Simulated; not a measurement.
# HfTeS: convergence with ecutfock ratio

The system is HfTeS.

```
Hf Te S
1.0
     3.81538    0.00000    0.00000
    -1.90769    3.30422    0.00000
     0.00000    0.00000    6.60612
Hf Te S
1 1 1
Direct
  0.33333 0.66667 0.02986
  0.00000 0.00000 0.74743
  0.66667 0.33333 0.22271
```

The cell comes from a database or a generator and needn't be the stable form of this composition.

* Program: an electronic-structure code
* Task: convergence study
* Functional: HSE06
* Potentials or basis: built-in PAW
* Cutoff: 420 eV
* Density cutoff: 1680 eV
* k mesh: 4 × 4 × 2
* Occupations: fermi-dirac, width 0.05 eV
* Spin: no spin polarisation

These are the settings of the first run; the series varies ecutfock ratio, with any setting tied to it.

Hardware: 2 threads of Arm Neoverse V1, with other jobs on the host.

Question: The values tried are 1, 2, 3, 4, loosest first. From which on does the energy stay within 1 meV/atom of the tightest run that finished?

Answer: From 2 on.

```csv
ecutfock ratio,"energy less the tightest run, at zero smearing (meV/atom)",SCF cycles,CPU time (s),peak memory (GiB)
1,14.84,29,45,0.8
2,0.03,29,49,0.87
3,0.00,29,55,0.99
4,0.00,29,55,0.99
```

The tightest run that finished is the yardstick and may itself not be fully converged.

Caveat, for the tightest run too: the k mesh is coarse (spacing up to 0.48 Å⁻¹), so the values aren't converged, least of all with exact exchange.
